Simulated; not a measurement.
# CH8BNSi: a few dozen steps of dynamics

Aim: follow CH8BNSi for 20 steps with a Langevin thermostat (700 K) and see how far bonds stretch and how energy moves between motion and potential.

Computed with an electronic-structure code, Gaussian basis. Level: PBE/def2-SVP with D3(BJ) dispersion.

## 1. Structure used throughout

An earlier PBE0-D4 in a triple-zeta def2 set relaxation fixed the geometry.

12 atoms, charge 0, spin multiplicity 1.

Atoms are counted from 1 here; the program's logs count them from 0.

Bond lengths: C1–B2 1.555 Å, C1–H5 1.091 Å, C1–H6 1.102 Å, C1–H7 1.095 Å, B2–Si3 2.013 Å, B2–H8 1.204 Å, Si3–N4 1.726 Å, Si3–H9 1.505 Å, Si3–H10 1.493 Å, N4–H11 1.007 Å, N4–H12 1.007 Å. Angles: B2–C1–H5 116.6°, B2–C1–H6 106.0°, B2–C1–H7 111.8°, H5–C1–H6 107.7°, H5–C1–H7 109.5°, H6–C1–H7 104.4°, C1–B2–Si3 122.7°, C1–B2–H8 117.3°, Si3–B2–H8 119.9°, B2–Si3–N4 111.4°, B2–Si3–H9 106.3°, B2–Si3–H10 111.6°, N4–Si3–H9 115.0°, N4–Si3–H10 107.8°, H9–Si3–H10 104.6°, Si3–N4–H11 120.8°, Si3–N4–H12 118.8°, H11–N4–H12 110.8°.

## 2. The run

File in.yaml:

```yaml
crystal:
  periodic: [false, false, false]
  atoms:
    - {symbol: C, position_ang: [-1.030719, 1.833299, -0.248423]}
    - {symbol: B, position_ang: [-0.822905, 0.329694, 0.087721]}
    - {symbol: Si, position_ang: [0.969409, -0.576848, -0.043874]}
    - {symbol: N, position_ang: [0.822195, -2.289182, 0.116762]}
    - {symbol: H, position_ang: [-0.201306, 2.342714, -0.741329]}
    - {symbol: H, position_ang: [-1.208690, 2.337977, 0.714617]}
    - {symbol: H, position_ang: [-1.951918, 2.000268, -0.817214]}
    - {symbol: H, position_ang: [-1.773972, -0.278474, 0.504906]}
    - {symbol: H, position_ang: [1.854005, 0.083327, 0.979599]}
    - {symbol: H, position_ang: [1.631695, -0.295478, -1.352098]}
    - {symbol: H, position_ang: [1.632988, -2.883959, 0.057466]}
    - {symbol: H, position_ang: [0.156018, -2.658538, 0.775769]}
basis:
  gaussian: {orbitals: def2-SVP}
hamiltonian: {xc: {name: PBE}, dispersion: d3bj}
md: {timestep: 2 fs, n_steps: 20, ensemble: nvt_langevin, temperature: 700, initial_velocities: maxwell_boltzmann, friction: 0.01, seed: 66}
```

On the command line:

```console
$ dft run in.yaml --threads 2 --pin off --events-out ev --progress --plain --max-ram 4352MiB
```

The log of the run, shortened:

```text
Functional definition: PBE
  name "PBE"
  cite "Perdew, Burke & Ernzerhof, Phys. Rev. Lett. 77, 3865 (1996) doi:10.1103/PhysRevLett.77.3865"
  parent pbe
[...]
1144 factors; their error is unknown
[...]
mean field -11197.21896950 eV, -411.4902073815 hartree, gradient 9.0e-6 eV, S^2 0.000000; 0 other end points of the search recorded, 0 dependent functions left out
[...]
reference -11197.21900952 eV, -411.4902088524 hartree; 20, 20 occupied and 80, 80 virtual orbitals, 1144 factors
md step     0: t =     0.00 fs  T =   641.7 K  F+E_penalty+E_count = -11197.43662857 eV  E_kin = 0.995302 eV  (28 SCF iters)
[...]
md step     5: t =    10.00 fs  T =   379.3 K  F+E_penalty+E_count = -11196.92553025 eV  E_kin = 0.588390 eV  (28 SCF iters, 5 dispersion substeps)
[...]
md step    10: t =    20.00 fs  T =   406.4 K  F+E_penalty+E_count = -11196.98010140 eV  E_kin = 0.630360 eV  (28 SCF iters, 5 dispersion substeps)
[...]
md step    15: t =    30.00 fs  T =   386.3 K  F+E_penalty+E_count = -11197.02609763 eV  E_kin = 0.599124 eV  (28 SCF iters, 5 dispersion substeps)
[...]
md step    19: t =    38.00 fs  T =   324.2 K  F+E_penalty+E_count = -11196.74530343 eV  E_kin = 0.502828 eV  (29 SCF iters, 5 dispersion substeps)
[...]
md step    20: t =    40.00 fs  T =   447.6 K  F+E_penalty+E_count = -11196.88288136 eV  E_kin = 0.694271 eV  (29 SCF iters, 5 dispersion substeps)
Total energy: -11196.88292148 eV, -411.4778578445 hartree
Atom 0 at    -1.203766     1.826394    -0.454345 Å, force     1.067447    -1.666215     0.104903 eV/Å
Atom 1 at    -0.786559     0.434340     0.254686 Å, force    -0.420961     1.066229    -0.271323 eV/Å
Atom 2 at     0.940516    -0.569819    -0.168169 Å, force     0.040496     0.212695    -1.074538 eV/Å
Atom 3 at     0.990975    -2.275643     0.321147 Å, force     0.214089     0.314075    -2.240350 eV/Å
Atom 4 at    -0.375288     1.980897    -1.156804 Å, force     0.101846     1.086753    -0.293920 eV/Å
Atom 5 at    -1.390497     2.616794     0.304156 Å, force     0.118625     0.036134    -0.247369 eV/Å
Atom 6 at    -2.111131     1.685648    -1.072678 Å, force    -0.269457    -0.051556     0.091088 eV/Å
Atom 7 at    -1.547821     0.194508     1.141091 Å, force    -0.221509    -0.696962     0.655667 eV/Å
Atom 8 at     2.036557     0.064354     0.626844 Å, force     0.251300     0.731431     0.102596 eV/Å
Atom 9 at     1.323126    -0.228416    -1.714585 Å, force    -0.331591    -0.673244     1.340369 eV/Å
Atom 10 at     1.861631    -2.760053     0.001846 Å, force    -0.755799     0.234375     0.830805 eV/Å
Atom 11 at     0.782413    -2.290879     1.302336 Å, force     0.205514    -0.593717     1.002072 eV/Å
Dipole moment:     0.024406     0.004426     0.112452 e Å
```

Run time: 33 s. Hardware: 2 threads of Arm Neoverse V2, shared host.

## 3. The trajectory

Step by step, with energies from the first frame:

```tsv
time (fs)	T (K)	potential (meV)	Si3–H10 (Å)
0.0	642	0.0	1.493
2.0	469	310.2	1.426
4.0	389	424.8	1.427
6.0	322	529.4	1.496
8.0	364	502.1	1.572
10.0	379	511.1	1.611
12.0	395	471.5	1.589
14.0	418	387.8	1.529
16.0	359	487.6	1.466
18.0	404	400.0	1.437
20.0	406	456.5	1.476
22.0	425	328.5	1.549
24.0	404	437.8	1.593
26.0	383	443.7	1.585
28.0	394	444.1	1.530
30.0	386	410.5	1.458
32.0	382	493.6	1.429
34.0	419	477.9	1.469
36.0	383	582.2	1.547
38.0	324	691.3	1.609
40.0	448	553.7	1.629
```

Positions (Å) and forces (eV/Å) at 40.0 fs:

```xyz
12

C    -1.204    1.826   -0.454    1.067   -1.666    0.105
B    -0.787    0.434    0.255   -0.421    1.066   -0.271
Si    0.941   -0.570   -0.168    0.040    0.213   -1.075
N     0.991   -2.276    0.321    0.214    0.314   -2.240
H    -0.375    1.981   -1.157    0.102    1.087   -0.294
H    -1.390    2.617    0.304    0.119    0.036   -0.247
H    -2.111    1.686   -1.073   -0.269   -0.052    0.091
H    -1.548    0.195    1.141   -0.222   -0.697    0.656
H     2.037    0.064    0.627    0.251    0.731    0.103
H     1.323   -0.228   -1.715   -0.332   -0.673    1.340
H     1.862   -2.760    0.002   -0.756    0.234    0.831
H     0.782   -2.291    1.302    0.206   -0.594    1.002
```

## 4. Outcome

| quantity | value |
| --- | --- |
| length | 20 steps of 2.0 fs |
| temperature, first and last frame | 642, 448 K |
| temperature, second half | mean 396 K, from 324 to 448 K |
| swing of the potential | 691 meV |
| range of Si3–H10 | 1.426 to 1.629 Å |

Si3–H10 swings most, by 0.20 Å; no bond breaks. A run of 40 fs gives no averages.
